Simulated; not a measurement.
# SnO: field gradients as cell or settings change, part 2 of 4

Aim: follow the field gradients at the nuclei of SnO through further changes. The cell is a structure deposited in the COD. Its positions were relaxed in an earlier run. Planned: z stretched by -3 %, ions relaxed; z stretched by -2 %, ions relaxed; z stretched by -1 %, ions relaxed; z stretched by +1 %, ions relaxed.

DFT, PBE, plane-wave PAW, default files, scalar-relativistic, frozen cores. The steps go on from the part before.

**3. Z stretched by -2 %, ions relaxed**

Input file input.yaml:

```yaml
crystal:
  lattice:
    - [2.5, -2.86, 0.0]
    - [2.5, 2.86, 0.0]
    - [0.0, 0.0, 10.8976]
  atoms:
    - { symbol: Sn, position: [6.44613e-05, -6.44613e-05, -0.0141813991] }
    - { symbol: Sn, position: [-6.44613e-05, 6.44613e-05, 0.4858186009] }
    - { symbol: Sn, position: [0.4996782207, 0.5003217793, 0.2711709667] }
    - { symbol: Sn, position: [0.5003217793, 0.4996782207, 0.7711709667] }
    - { symbol: O, position: [0.9998128461, 0.5000024912, 0.3785052162] }
    - { symbol: O, position: [0.0001871539, 0.4999975088, 0.8785052162] }
    - { symbol: O, position: [0.4999975088, 0.0001871539, 0.3785052162] }
    - { symbol: O, position: [0.5000024912, 0.9998128461, 0.8785052162] }
kpoints:
  mp_grid: { grid: [8, 8, 3] }
scf:
  occupations: { method: fermi_dirac, width: 0.02 }
hamiltonian:
  xc: pbe
  pseudopotentials: { kind: paw, frozen_core: stored }
output:
  forces: true
  stress: true
  populations: true
  efg: { quadrupole_moments_barn: { Sn: -0.132, O: -0.02558 } }
relax:
  f_tol: 0.02
  max_steps: 60
```

Command:

```bash
> dft run input.yaml --threads 1 --pin off --max-ram 3072MiB --backend cpu --events-out ev --progress --plain --runs-dir out
```

What it wrote:

```text
Warning: output.stress: scf.convergence.dr2_threshold = 1e-7 eV (the SCF's general default) is looser than the 8e-10 eV advised for a printed stress (1e-10 eV for each atom of the cell: 8). What an SCF threshold leaves in a stress goes as its square root, and in the free energy as the threshold itself, and one threshold admits the most on a small cell: of the crystals measured, under no hybrid functional and no lock of the moments, on runs that ended without the residual-converged pass, on stresses that held no estimate of that error, the worst erred by over 100 MPa in a component at 1e-7 eV an atom and by under 5 at 1e-10. Every solve of this run answers to scf.convergence.dr2_threshold, and the tensor of one is reported: a single SCF on the reported geometry and on this run's grids (its basis.xc_grid and basis.ecutrho_ratio typed), with scf.convergence.dr2_threshold at 8e-10 eV or tighter, prints it and tightens no other solve. Else set scf.convergence.dr2_threshold to 8e-10 eV or tighter. The threshold is an SCF's pass mark: one that does not reach it within its budget of iterations ends unconverged, or closes short of it on a stop that the run arms, and scf.convergence.dr2_threshold's page says what that costs each kind of run
Warning: RAYON_NUM_THREADS=1 ignored (pool sized by the plan → 1); use --threads N
Sn: output.efg is read without spin–orbit coupling, which moves field gradients at and beside such atoms by some per cent and up to a factor of two; PAW files take it under magnetization.noncollinear and magnetization.spin_orbit
Engine: dft, x86_64-unknown-linux-gnu
Pseudopotentials: kind: paw
Pseudopotential: Sn, paw, valence charge 14, recommended cutoff 420 eV (normal), Sn.paw
Pseudopotential: O, paw, valence charge 6, recommended cutoff 420 eV (normal), O.paw
Functional definition: PBE
  parameter kappa = 0.804
  parameter beta = 0.06672455060314922
  exchange = pbe_x(kappa = kappa, mu = beta*pi^2/3)
  correlation = pbe_c(beta = beta)
Crystal: 8 atoms, lattice volume = 155.836 Å³
Basis set: ecut = 420 eV, 3073 PW (Γ), exchange–correlation on 54×54×150 points (8 copies of the dense FFT grid, shifted against one another)
Bands: 48, of which v1, the nominal top of the filled ones, is band 40 counted from 1 (39 counted from 0)
Symmetry: 4 space group operations
Space group: Cmc21 (ITA 36), of the structure as read, at distance tolerance 5.4e-5 Å
k-points: 42 of 192 (time reversal used)
Non-local potential: Sn, projectors of the file, l = 0: 2, l = 1: 2, l = 2: 2, l = 3: 2
Non-local potential: O, projectors of the file, l = 0: 2, l = 1: 2, l = 2: 1
PAW form: soft (Blöchl's): semilocal exchange-correlation on the pseudo side does not see the compensation charge
PAW one-centre angular grid: Sn, 590 points (default); XC on 64 Gauss nodes
PAW one-centre angular grid: O, 110 points (default); XC on 64 Gauss nodes
Initial density: superposition of atomic densities (neutral atoms: chi_scale 0, normalization atom), corrected by the library's trained network
Initial wavefunctions: pseudopotential atomic-orbital guess
Functional: x = pbe(κ = 0.804, μ = 0.2195149727645171), c = pbe(β = 0.06672455060314922)
SCF iter   1: F=—  HF=-26366.050735 eV  |F-HF|=—  |Δ(HF+E_count)|=         —  Δρ=1.88e-3  dr2=4.31e-3  ethr=1.77e-3  ⟨swp⟩=6.3  Hψ=7799  notcnv=0  defer=1
preconditioner: auto → Resta (q_TF=auto, 2.441 Å⁻¹)  ε∞=3.2  [insulator: Δε(μ)=0.642 eV  Ē_g=17.889 eV  σ=0.020 eV  W_gap=1.00  n_scr=42 (ndim 8)  ℏωp=26.6 eV  f_vac=0.050  D(μ)=0.00/eV (n_scr^D=0)  ε∞_Penn≈3.2]
SCF iter   2: F=—  HF=-26366.052741 eV  |F-HF|=—  |Δ(HF+E_count)|=   2.01e-3  Δρ=1.14e-3  dr2=1.57e-3  ethr=5.38e-6  ⟨swp⟩=2.2  Hψ=3757  notcnv=0  defer=126
SCF iter   3: F=—  HF=-26366.053999 eV  |F-HF|=—  |Δ(HF+E_count)|=   1.26e-3  Δρ=5.30e-4  dr2=3.93e-4  ethr=1.96e-6  ⟨swp⟩=2.0  Hψ=2808  notcnv=0  defer=126
SCF iter   4: F=—  HF=-26366.054015 eV  |F-HF|=—  |Δ(HF+E_count)|=   1.61e-5  Δρ=1.54e-4  dr2=5.06e-5  ethr=4.91e-7  ⟨swp⟩=2.0  Hψ=2715  notcnv=0  defer=126
iter 5 did not close the SCF: its close was put off for the readings that it lacked (scf_convergence_deferred on its scf_iter line)
SCF iter   5: F=-26366.054023 eV  HF=-26366.054020 eV  |F-HF|=2.56e-6  |Δ(HF+E_count)|=   5.29e-6  Δρ=5.15e-5  dr2=4.06e-6  ethr=6.32e-8  ⟨swp⟩=2.0  Hψ=2528  notcnv=0  defer=126
SCF iter   6: F=-26366.054024 eV  HF=-26366.054024 eV  |F-HF|=1.94e-7  |Δ(HF+E_count)|=   3.61e-6  Δρ=1.61e-5  dr2=4.45e-7  ethr=5.07e-9  ⟨swp⟩=2.8  Hψ=6787  notcnv=0
SCF 1 converged in 6 iterations: F = -26366.054024 eV  dr2 = 4.45e-7
relax step   1: F+E_penalty+E_count = -26366.05402397 eV  Δ(F+E_penalty+E_count) = +0.000e0 eV  max|allowed force component| = 4.291e-1 eV/Å  Δτ_max = 0.0000 Å  (6 SCF iters, dr2 threshold 1.00e-5 eV, accepted)
Initial density: handed on by an earlier stage of this run
Initial wavefunctions: those handed on with the density
iter 1 solved again at ethr=1.88e-5 eV; its pass at ethr=3.10e-3 eV (dr2=1.50e-2 eV) is discarded
SCF iter   1: F=—  HF=-26366.066862 eV  |F-HF|=—  |Δ(HF+E_count)|=         —  Δρ=4.05e-3  dr2=1.48e-2  ethr=1.88e-5  ⟨swp⟩=1.9  Hψ=6892  notcnv=0  defer=119
preconditioner: auto → Resta (q_TF=auto, 2.441 Å⁻¹)  ε∞=3.2  [insulator: Δε(μ)=0.383 eV  Ē_g=17.745 eV  σ=0.020 eV  W_gap=1.00  n_scr=42 (ndim 8)  ℏωp=26.6 eV  f_vac=0.045  D(μ)=0.00/eV (n_scr^D=0)  ε∞_Penn≈3.2]
SCF iter   2: F=—  HF=-26366.063580 eV  |F-HF|=—  |Δ(HF+E_count)|=   3.28e-3  Δρ=1.76e-3  dr2=3.93e-3  ethr=1.85e-5  ⟨swp⟩=3.0  Hψ=3791  notcnv=0  defer=119
SCF iter   3: F=—  HF=-26366.062923 eV  |F-HF|=—  |Δ(HF+E_count)|=   6.57e-4  Δρ=1.04e-3  dr2=1.20e-3  ethr=4.92e-6  ⟨swp⟩=2.0  Hψ=2528  notcnv=0  defer=119
SCF iter   4: F=—  HF=-26366.062765 eV  |F-HF|=—  |Δ(HF+E_count)|=   1.58e-4  Δρ=1.83e-4  dr2=5.26e-5  ethr=1.50e-6  ⟨swp⟩=2.0  Hψ=2737  notcnv=0  defer=119
SCF iter   5: F=-26366.062786 eV  HF=-26366.062780 eV  |F-HF|=5.67e-6  |Δ(HF+E_count)|=   1.56e-5  Δρ=5.84e-5  dr2=4.91e-6  ethr=1.44e-8  ⟨swp⟩=5.0  Hψ=7094  notcnv=0
SCF 2 converged in 5 iterations: F = -26366.062786 eV  dr2 = 4.91e-6
relax step   2: F+E_penalty+E_count = -26366.06278608 eV  Δ(F+E_penalty+E_count) = -8.762e-3 eV  max|allowed force component| = 3.139e-1 eV/Å  Δτ_max = 0.0397 Å  (5 SCF iters, dr2 threshold 1.15e-5 eV, accepted)
SCF iter   1: F=—  HF=-26366.074333 eV  |F-HF|=—  |Δ(HF+E_count)|=         —  Δρ=1.80e-3  dr2=2.84e-3  ethr=3.50e-5  ⟨swp⟩=4.5  Hψ=4951  notcnv=0  defer=119
preconditioner: auto → Resta (q_TF=auto, 2.441 Å⁻¹)  ε∞=3.2  [insulator: Δε(μ)=0.511 eV  Ē_g=17.841 eV  σ=0.020 eV  W_gap=1.00  n_scr=42 (ndim 8)  ℏωp=26.6 eV  f_vac=0.045  D(μ)=0.00/eV (n_scr^D=0)  ε∞_Penn≈3.2]
SCF iter   2: F=—  HF=-26366.073598 eV  |F-HF|=—  |Δ(HF+E_count)|=   7.35e-4  Δρ=7.70e-4  dr2=7.33e-4  ethr=3.54e-6  ⟨swp⟩=3.0  Hψ=4198  notcnv=0  defer=119
SCF iter   3: F=—  HF=-26366.073449 eV  |F-HF|=—  |Δ(HF+E_count)|=   1.49e-4  Δρ=4.51e-4  dr2=2.17e-4  ethr=9.16e-7  ⟨swp⟩=2.0  Hψ=2478  notcnv=0  defer=119
SCF iter   4: F=—  HF=-26366.073410 eV  |F-HF|=—  |Δ(HF+E_count)|=   3.93e-5  Δρ=7.42e-5  dr2=8.80e-6  ethr=2.71e-7  ⟨swp⟩=2.0  Hψ=2736  notcnv=0  defer=119
SCF iter   5: F=-26366.073413 eV  HF=-26366.073412 eV  |F-HF|=8.09e-7  |Δ(HF+E_count)|=   1.98e-6  Δρ=2.37e-5  dr2=7.63e-7  ethr=7.70e-9  ⟨swp⟩=5.0  Hψ=6524  notcnv=0
SCF 3 converged in 5 iterations: F = -26366.073413 eV  dr2 = 7.63e-7
relax step   3: F+E_penalty+E_count = -26366.07341294 eV  Δ(F+E_penalty+E_count) = -1.063e-2 eV  max|allowed force component| = 6.123e-3 eV/Å  Δτ_max = 0.0172 Å  (5 SCF iters, dr2 threshold 6.16e-6 eV, accepted)
iter 1 solved again at ethr=9.55e-10 eV; its pass at ethr=3.10e-3 eV (dr2=7.64e-7 eV) is discarded
SCF iter   1: F=—  HF=-26366.073414 eV  |F-HF|=—  |Δ(HF+E_count)|=         —  Δρ=2.37e-5  dr2=7.64e-7  ethr=9.55e-10  ⟨swp⟩=1.0  Hψ=5056  notcnv=0  defer=119
preconditioner: auto → Resta (q_TF=auto, 2.441 Å⁻¹)  ε∞=3.2  [insulator: Δε(μ)=0.503 eV  Ē_g=17.829 eV  σ=0.020 eV  W_gap=1.00  n_scr=42 (ndim 8)  ℏωp=26.6 eV  f_vac=0.046  D(μ)=0.00/eV (n_scr^D=0)  ε∞_Penn≈3.2]
SCF iter   2: F=—  HF=-26366.073413 eV  |F-HF|=—  |Δ(HF+E_count)|=   1.30e-6  Δρ=1.48e-5  dr2=3.33e-7  ethr=9.55e-10  ⟨swp⟩=2.0  Hψ=2037  notcnv=0  defer=119
SCF iter   3: F=-26366.073413 eV  HF=-26366.073413 eV  |F-HF|=2.68e-8  |Δ(HF+E_count)|=   4.74e-7  Δρ=6.48e-6  dr2=5.75e-8  ethr=1.25e-10  ⟨swp⟩=3.0  Hψ=7512  notcnv=0
SCF 4 converged in 3 iterations: F = -26366.073413 eV  dr2 = 5.75e-8
relax step   4: F+E_penalty+E_count = -26366.07341305 eV  Δ(F+E_penalty+E_count) = -1.186e-7 eV  max|allowed force component| = 5.756e-3 eV/Å  Δτ_max = 0.0000 Å  (3 SCF iters, accepted)
NSCF: frozen V_eff on 42 k-points
the band table was solved once a step of the walk had ended and its energy, with any forces and stress, was formed, with the checks that follow a solve (8953 applications of the Hamiltonian). They found nothing against the state; the energy, forces and stress were not computed again (output.eigenvalues in the input reference)
SCF converged after 3 iterations
Free energy (F): -26366.073413 eV
Harris-Foulkes:  -26366.073413 eV  (|F-HF|=2.68e-8)
Internal energy: -26366.073413 eV  (E = F + TS)
E sigma→0 (E₀):  -26366.073413 eV
Entropy (-TS):   -0.000000 eV (-0.000 meV/atom)
Fermi energy:    8.720836 eV
--- Per-component energies (eV) ---
  E_band       = -470.351227
  E_kinetic    = 1446.630176
  E_local      = -6283.102437  (includes V_loc(G=0)·N_el)
  E_nonlocal   = 63.939449
  E_hartree    = 3312.117680
  E_xc         = -1825.472628
  E_vxc        = -760.410068  (∫ρ·V_xc dr)
  E_paw        = -17176.473640  (= ΣΔE_a)
  E_vpaw       = -1561.642793  (= ΣTr[D̂ρ^β])
  E_aug_tail   = 0.009565  (compensation charges beyond the density's cutoff)
  E_ewald      = -5903.721578
  E_smearing   = -0.000000  (= −TS)
  E_closure    = 0.000000  (closes the sum)
  Σ components = -26366.073413   (vs F -26366.073413, Δ=0.00e0)
--- Forces (eV/Å), atoms counted from 1 ---
  atom   1  Sn     0.00000000     0.00011614     0.00575594
  atom   2  Sn    -0.00000000    -0.00011614     0.00575594
  atom   3  Sn     0.00000000    -0.00259526    -0.00514019
  atom   4  Sn     0.00000000     0.00259526    -0.00514019
  atom   5  O      0.00067475     0.00135235    -0.00030745
  atom   6  O     -0.00067475    -0.00135235    -0.00030745
  atom   7  O     -0.00067475     0.00135235    -0.00030745
  atom   8  O      0.00067475    -0.00135235    -0.00030745
  max |Σ_I F_I| component: 1.69e-6 eV/Å
--- Stress (GPa, compression-positive) ---
       13.471521       0.000000      -0.000000
        0.000000      -6.246393      -0.000000
       -0.000000      -0.000000      -0.441407
  P = ⅓ Tr σ = 2.2612 GPa (22.612 kbar)
--- PAW observables at the nuclei: V_zz in 10²¹ V/m², potentials from the cell's mean, atoms counted from 1 ---
  atom   1  Sn V_zz =   -17.405867   η = 0.2470   by run symmetry: allowed   C_q = +55.5551 MHz
            electrostatic potential = -8171.511415 V   contact ρ = none
  atom   2  Sn V_zz =   -17.405867   η = 0.2470   by run symmetry: allowed   C_q = +55.5551 MHz
            electrostatic potential = -8171.511415 V   contact ρ = none
  atom   3  Sn V_zz =   -17.405899   η = 0.2470   by run symmetry: allowed   C_q = +55.5552 MHz
            electrostatic potential = -8171.511235 V   contact ρ = none
  atom   4  Sn V_zz =   -17.405899   η = 0.2470   by run symmetry: allowed   C_q = +55.5552 MHz
            electrostatic potential = -8171.511235 V   contact ρ = none
  atom   5  O  V_zz =    -5.128004   η = 0.4273   by run symmetry: allowed   C_q = +3.1718 MHz
            electrostatic potential = -624.267139 V   contact ρ = none
  atom   6  O  V_zz =    -5.128004   η = 0.4273   by run symmetry: allowed   C_q = +3.1718 MHz
            electrostatic potential = -624.267139 V   contact ρ = none
  atom   7  O  V_zz =    -5.128004   η = 0.4273   by run symmetry: allowed   C_q = +3.1718 MHz
            electrostatic potential = -624.267139 V   contact ρ = none
  atom   8  O  V_zz =    -5.128004   η = 0.4273   by run symmetry: allowed   C_q = +3.1718 MHz
            electrostatic potential = -624.267139 V   contact ρ = none
--- Band table (eV; the first three rows and the last of 42) ---
  k-point 0: bands = ["-13.3204", "-13.3162", "-12.9834", "-12.9794", "-12.9750", "-12.9666", "-12.9340", "-12.9305", "-12.9185", "-12.9148", "-12.9005", "-12.8943", "-12.8666", "-12.8634", "-12.8608", "-12.8595", "-12.8567", "-12.8554", "-12.8501", "-12.8429", "-11.4199", "-11.4089", "-8.7532", "-8.7531", "-0.1583", "0.6612", "2.3457", "2.5208", "2.5507", "2.8012", "2.8509", "4.5758", "4.8755", "4.8801", "5.2926", "5.3146", "6.2220", "6.6914", "6.7063", "8.4667", "10.1164", "10.6279", "11.8401", "12.1600", "12.2618", "12.6374", "13.4295", "13.4358"]
  k-point 1: bands = ["-13.3194", "-13.3172", "-12.9796", "-12.9783", "-12.9761", "-12.9713", "-12.9332", "-12.9315", "-12.9176", "-12.9157", "-12.8991", "-12.8960", "-12.8658", "-12.8642", "-12.8584", "-12.8564", "-12.8558", "-12.8549", "-12.8516", "-12.8470", "-11.4172", "-11.4117", "-8.7531", "-8.7531", "-0.0122", "0.3696", "2.5282", "2.5432", "2.8135", "2.8384", "2.8629", "3.8681", "4.8766", "4.8791", "5.2982", "5.3092", "6.6951", "6.7031", "6.9445", "7.9668", "10.2726", "10.5107", "12.0365", "12.2755", "12.3245", "12.5963", "12.8175", "13.3322"]
  k-point 2: bands = ["-13.3143", "-13.3107", "-12.9799", "-12.9792", "-12.9745", "-12.9659", "-12.9412", "-12.9401", "-12.9206", "-12.9187", "-12.9049", "-12.8970", "-12.8967", "-12.8896", "-12.8628", "-12.8617", "-12.8609", "-12.8486", "-12.8457", "-12.8424", "-11.2884", "-11.2773", "-8.8340", "-8.8336", "-0.0728", "0.6730", "2.3452", "2.6156", "2.6217", "2.8229", "2.8466", "3.8583", "4.7219", "5.1381", "5.1880", "5.3091", "6.2810", "6.4527", "6.6792", "8.4135", "10.5879", "10.9486", "11.0284", "12.4226", "12.5025", "12.6702", "13.0779", "13.0818"]
  k-point 41: bands = ["-13.3171", "-13.3127", "-13.2473", "-13.2394", "-12.9615", "-12.9580", "-12.9390", "-12.9389", "-12.9157", "-12.9151", "-12.8939", "-12.8934", "-12.8589", "-12.8480", "-12.8397", "-12.8321", "-12.8305", "-12.8300", "-12.8221", "-12.8187", "-9.9053", "-9.8986", "-9.4531", "-9.4473", "-0.6376", "-0.5996", "0.2309", "0.2339", "3.0534", "3.1607", "3.7025", "3.7931", "5.7153", "5.8753", "5.8756", "6.0852", "6.8308", "6.8941", "7.1057", "7.1061", "9.2680", "9.6603", "10.0697", "10.4007", "12.7273", "12.7338", "12.8637", "13.3776"]
--- Relaxed structure (4 steps of the walk, 4 accepted, 0 SCFs on fresh bases) ---
  F+E_penalty+E_count = -26366.07341305 eV   max|allowed force component| = 5.756e-3 eV/Å
  atoms:
    - { symbol: Sn, position: [6.288560586236962e-6, -6.288560586236972e-6, -0.012121568337150694] }
    - { symbol: Sn, position: [-6.288560586237408e-6, 6.288560586237398e-6, 0.48787843166284933] }
    - { symbol: Sn, position: [0.4998701480986375, 0.5001298519013625, 0.26911798628949873] }
    - { symbol: Sn, position: [0.5001298519013625, 0.4998701480986375, 0.7691179862894987] }
    - { symbol: O, position: [0.9999939944929744, 0.49997166847491636, 0.37850179102382603] }
    - { symbol: O, position: [6.0055070256193055e-6, 0.5000283315250837, 0.8785017910238261] }
    - { symbol: O, position: [0.5000283315250837, 6.0055070256193055e-6, 0.37850179102382603] }
    - { symbol: O, position: [0.49997166847491636, 0.9999939944929744, 0.8785017910238261] }
--- Löwdin populations: 8 sites ---
  site symbol       q [e]
     0     Sn     13.1828
     1     Sn     13.1828
     2     Sn     13.1828
     3     Sn     13.1828
     4      O      6.7524
     5      O      6.7524
     6      O      6.7524
     7      O      6.7524
  spilling = 0.003240 (of n_electrons = 80.000000)
```

Run time: 2.6 min. Hardware: 1 thread of Intel Xeon at 2.50GHz (Skylake/Cascade Lake), shared host; peak memory 0.59 GiB.

Relaxation path:

| step | energy change (eV) | largest force component (eV/Å) |
| --- | --- | --- |
| 1 | 0.0000 | 0.429 |
| 2 | -0.0088 | 0.314 |
| 3 | -0.0194 | 0.006 |
| 4 | -0.0194 | 0.006 |

Atom 2 and its like (Sn) moved farthest, 0.022 Å; the mean move was 0.012 Å.

At the end: gap on the mesh 0.50 eV, largest force 0.006 eV/Å, pressure 2.3 GPa.

Beside the values of step 2 (V_zz in 10²¹ V/m²):

| site | atoms | V_zz, step 2 | V_zz, step 3 | η, step 2 | η, step 3 |
| --- | --- | --- | --- | --- | --- |
| Sn | 1, 2, 3, … | -17.34 | -17.41 | 0.24 | 0.25 |
| O | 5, 6, 7, … | -5.11 | -5.13 | 0.44 | 0.43 |

The sizes of the gradients above 0.15 moved by 0.4 % at Sn (-17.335 to -17.406). With rigid cores the core electrons don't respond to the crystal's field.

(Part 2 of 4 ends here.)
